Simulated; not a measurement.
# Li: response to strain

Li is deformed so: equal xy, yz and zx engineering shear strains of +3 %. What stress and forces result, by LAPW, PAW and all-electron datasets made for the crystal?

Computed with an electronic-structure code (DFT PBEsol, scalar-relativistic, unless a step's input says otherwise).

## (1) The system as given

It takes space group Im-3m (No. 229, cubic). The conventional cell has a = 3.500 Å, b = 3.500 Å, c = 3.500 Å, α = 90.00°, β = 90.00°, γ = 90.00°. Li (site symmetry m-3m) is surrounded by 8 Li at 3.03 Å.

Structure file:

```
CELL_PARAMETERS angstrom
-1.75000 1.75000 1.75000
1.75000 -1.75000 1.75000
1.75000 1.75000 -1.75000
ATOMIC_POSITIONS crystal
Li 0.00000 0.00000 0.00000
```

## (2) After the deformation

Space group Im-3m before, R-3m after.

## (3) Full-potential LAPW

File input.yaml:

```yaml
crystal:
  lattice:
    - [-1.6975, 1.75, 1.75]
    - [1.75, -1.6975, 1.75]
    - [1.75, 1.75, -1.6975]
  atoms:
    - { symbol: Li, position: [0.0, 0.0, 0.0] }
kpoints:
  mp_grid: { grid: [15, 15, 15] }
  band_path:
    path:
      - [0.0, 0.0, 0.0]
      - [0.0, 0.0, 0.5]
      - [-0.5, 0.5, 0.5]
      - [-0.7422118581, 0.2577881419, 0.2577881419]
      - [0.2577881419, 0.2577881419, 0.2577881419]
      - [0.0, 0.0, 0.0]
      - [-0.5, 0.0, 0.5]
    npoints: 5
scf:
  occupations: { method: fermi_dirac, width: 0.08 }
hamiltonian:
  xc: pbesol
  pseudopotentials: { kind: all_electron, lapw: { basis_error: 0.00025 } }
output:
  forces: true
  stress: true
  eigenvalues: true
```

Run with:

```bash
> dft run input.yaml --threads 1 --pin off --max-ram 3072MiB --backend cpu --events-out ev --progress --plain --runs-dir out
```

What it wrote (excerpt; [...] marks lines left out):

```text
LAPW: plane waves up to 4.910 Å⁻¹, error target 2.5e-4 eV per atom; small_component_spin mean_spin; Li in spheres of 1.501 Å, 3 of its electrons in bands, Dirac shells []
[...]
Pseudopotentials: kind: all_electron
Pseudopotential: Li, LAPW, valence charge 3, Koelling and Harmon's equation, gaussian nucleus
Functional definition: PBEsol
[...]
Crystal: 1 atoms, lattice volume = 21.423 Å³
Basis set: ecut = 91.8700688331484 eV, 43 PW (Γ), exchange–correlation at level 2
Bands: 6, of which v1, the nominal top of the filled ones, is band 2 counted from 1 (1 counted from 0)
Symmetry: 12 space group operations
Space group: R-3m (ITA 166), of the structure as read, at distance tolerance 2.8e-5 Å
k-points: 344 of 3375
[...]
SCF iter   1: F=—  HF=-203.000476 eV  |F-HF|=—  |Δ(HF+E_count)|=         —  Δρ=1.66e-3  dr2=5.62e-4  ethr=1.87e-5  ⟨swp⟩=4.1  Hψ=17571  notcnv=0
[...]
SCF iter   4: F=-202.999423 eV  HF=-202.999423 eV  |F-HF|=6.90e-10  |Δ(HF+E_count)|=   8.72e-8  Δρ=7.12e-7  dr2=1.01e-10  ethr=1.03e-8  ⟨swp⟩=2.0  Hψ=5737  notcnv=0
[...]
the search or the solves at the SCF's close seem to have found levels that the self-consistency loop had missed (the run counts 1). By its estimate they hold under 1e-12 electrons; where the run keeps them, the occupations were computed again with them
NSCF: frozen V_eff on 31 k-points
SCF converged after 4 iterations
Free energy (F): -202.999423 eV
[...]
E sigma→0 (E₀):  -202.993984 eV
Entropy (-TS):   -0.010878 eV (-10.878 meV/atom)
Fermi energy:    0.764386 eV
[...]
--- Forces (eV/Å), atoms counted from 1 ---
  atom   1  Li     0.00000000     0.00000000     0.00000000
[...]
--- Stress (GPa, compression-positive) ---
       -0.702311      -0.253682      -0.253682
       -0.253682      -0.702311      -0.253682
       -0.253682      -0.253682      -0.702311
  P = ⅓ Tr σ = -0.7023 GPa (-7.023 kbar)
--- Band table (eV; the first three rows and the last of 344) ---
  k-point 0: bands = ["-45.3153", "-2.7484", "14.3842", "15.0292", "15.0292", "19.0074"]
[...]
```

It took 2.9 s on 1 thread of Intel Xeon 6975P-C (Granite Rapids), shared host; peak memory 0.25 GiB.

In short: pressure -0.70 GPa; no gap.

## (4) Frozen-core PAW

File input.yaml:

```yaml
crystal:
  lattice:
    - [-1.6975, 1.75, 1.75]
    - [1.75, -1.6975, 1.75]
    - [1.75, 1.75, -1.6975]
  atoms:
    - { symbol: Li, position: [0.0, 0.0, 0.0] }
kpoints:
  mp_grid: { grid: [15, 15, 15] }
scf:
  occupations: { method: fermi_dirac, width: 0.08 }
hamiltonian:
  xc: pbesol
  pseudopotentials: { kind: paw }
output:
  forces: true
  stress: true
  eigenvalues: true
  efg: { contact_densities: true }
```

Run with:

```bash
> dft run input.yaml --threads 1 --pin off --max-ram 3072MiB --backend cpu --events-out ev --progress --plain --runs-dir out
```

What it wrote (excerpt; [...] marks lines left out):

```text
[...]
Pseudopotentials: kind: paw
Pseudopotential: Li, paw, valence charge 3, recommended cutoff 420 eV (normal)
[... 1 set-up line as earlier in the session ...]
[...]
Crystal: 1 atoms, lattice volume = 21.423 Å³
Basis set: ecut = 420 eV, 405 PW (Γ), exchange–correlation on 48×48×48 points (8 copies of the dense FFT grid, shifted against one another)
Bands: 6, of which v1, the nominal top of the filled ones, is band 2 counted from 1 (1 counted from 0)
[... 2 set-up lines as earlier in the session ...]
k-points: 344 of 3375
[...]
SCF iter   1: F=—  HF=-202.998480 eV  |F-HF|=—  |Δ(HF+E_count)|=         —  Δρ=1.42e-3  dr2=1.29e-4  ethr=1.77e-3  ⟨swp⟩=4.0  Hψ=16097  notcnv=0
[...]
SCF converged after 6 iterations
Free energy (F): -202.997901 eV
[...]
E sigma→0 (E₀):  -202.992462 eV
Entropy (-TS):   -0.010878 eV (-10.878 meV/atom)
Fermi energy:    0.872834 eV
[...]
--- Forces (eV/Å), atoms counted from 1 ---
  atom   1  Li    -0.00000000    -0.00000000     0.00000000
[...]
--- Stress (GPa, compression-positive) ---
       -0.701260      -0.253799      -0.253799
       -0.253799      -0.701260      -0.253799
       -0.253799      -0.253799      -0.701260
  P = ⅓ Tr σ = -0.7013 GPa (-7.013 kbar)
--- PAW observables at the nuclei: V_zz in 10²¹ V/m², potentials from the cell's mean, atoms counted from 1 ---
  atom   1  Li V_zz =    -0.016101   η = 0.0000   by run symmetry: allowed
            electrostatic potential = -160.614084 V   contact ρ = 93.249013 e/Å³
--- Band table (eV; the first three rows and the last of 344) ---
  k-point 0: bands = ["-45.1879", "-2.6411", "14.4903", "15.1353", "15.1353", "19.0998"]
[...]
```

Run time: 2 s. Hardware: 1 thread of Intel Xeon 6975P-C (Granite Rapids), shared host; peak memory 0.35 GiB.

This run gives: pressure -0.70 GPa; no gap.

## (5) All-electron PAW on datasets made for the crystal

input.yaml, as its differences from that of step 4:

```diff
@@ -13,3 +13,3 @@
   xc: pbesol
-  pseudopotentials: { kind: paw }
+  pseudopotentials: { kind: all_electron, datasets: crystal }
 output:
```

Run with:

```bash
> dft run input.yaml --threads 1 --pin off --max-ram 3072MiB --backend cpu --events-out ev --progress --plain --runs-dir out
```

What it wrote (excerpt; [...] marks lines left out):

```text
[...]
[... 1 set-up line as earlier in the session ...]
Pseudopotential: Li, paw, valence charge 1, recommended cutoff 100 eV (normal), Koelling and Harmon's equation, gaussian nucleus
[... 1 set-up line as earlier in the session ...]
[...]
Crystal: 1 atoms, lattice volume = 21.423 Å³
Basis set: ecut = 100 eV, 49 PW (Γ), exchange–correlation on 20×20×20 points (8 copies of the dense FFT grid, shifted against one another)
Bands: 5, of which v1, the nominal top of the filled ones, is band 1 counted from 1 (0 counted from 0)
[... 2 set-up lines as earlier in the session ...]
k-points: 344 of 3375
[...]
SCF iter   1: F=—  HF=-202.980998 eV  |F-HF|=—  |Δ(HF+E_count)|=         —  Δρ=2.71e-3  dr2=1.95e-3  ethr=1.91e-4  ⟨swp⟩=3.4  Hψ=11285  notcnv=0
[...]
Past the cutoffs: a stress includes 0.0000 GPa for waves and charges beyond them, in addition to the slope of what the spheres take
In the spheres:  the bands' charges fall short by 2.4e-6 e at most (sound up to 1e-3)
Fermi energy:    0.764397 eV
[...]
  The terms above E_closure are by the made datasets' own strengths, without shells solved beside the bands.
--- Forces (eV/Å), atoms counted from 1 ---
  atom   1  Li    -0.00000000     0.00000000    -0.00000000
[...]
--- Stress (GPa, compression-positive) ---
       -0.702964      -0.253683      -0.253683
       -0.253683      -0.702964      -0.253683
       -0.253683      -0.253683      -0.702964
  P = ⅓ Tr σ = -0.7030 GPa (-7.030 kbar)
--- PAW observables at the nuclei: V_zz in 10²¹ V/m², potentials from the cell's mean, atoms counted from 1 ---
  atom   1  Li V_zz =    -0.015037   η = 0.0000   by run symmetry: allowed
            electrostatic potential = -160.390136 V   contact ρ = 93.254511 e/Å³
--- Band table (eV; the first three rows and the last of 344) ---
  k-point 0: bands = ["-2.7484", "14.3833", "15.0285"]
[...]
```

Wall time 2 s (1 thread of Intel Xeon 6975P-C (Granite Rapids), shared host); peak memory 0.29 GiB.

Result: pressure -0.70 GPa; no gap.

## (6) Side by side

Stress (GPa, compression positive):

```tsv
method	xx	yy	zz	yz	xz	xy
LAPW	-0.70	-0.70	-0.70	-0.25	-0.25	-0.25
PAW	-0.70	-0.70	-0.70	-0.25	-0.25	-0.25
crystal datasets	-0.70	-0.70	-0.70	-0.25	-0.25	-0.25
```

| method | pressure (GPa) | Vzz Li (10²¹ V/m²) | SCF cycles, all passes |
| --- | --- | --- | --- |
| LAPW | -0.70 | – | 4 |
| PAW | -0.70 | -0.02 | 6 |
| crystal datasets | -0.70 | -0.02 | 5 |

## (7) Outcome

| quantity | value |
| --- | --- |
| pressure | LAPW -0.70, PAW -0.70, crystal datasets -0.70 GPa |
| largest shear or deviatoric stress (LAPW) | 0.25 GPa |

The largest part of the stress beyond the pressure is 0.25 GPa in size. No run of the undeformed cell stands beside it, so the pressure holds what the given cell had before the change. PAW: stress within 0.01 GPa of LAPW. Crystal datasets: stress within 0.01 GPa of LAPW.
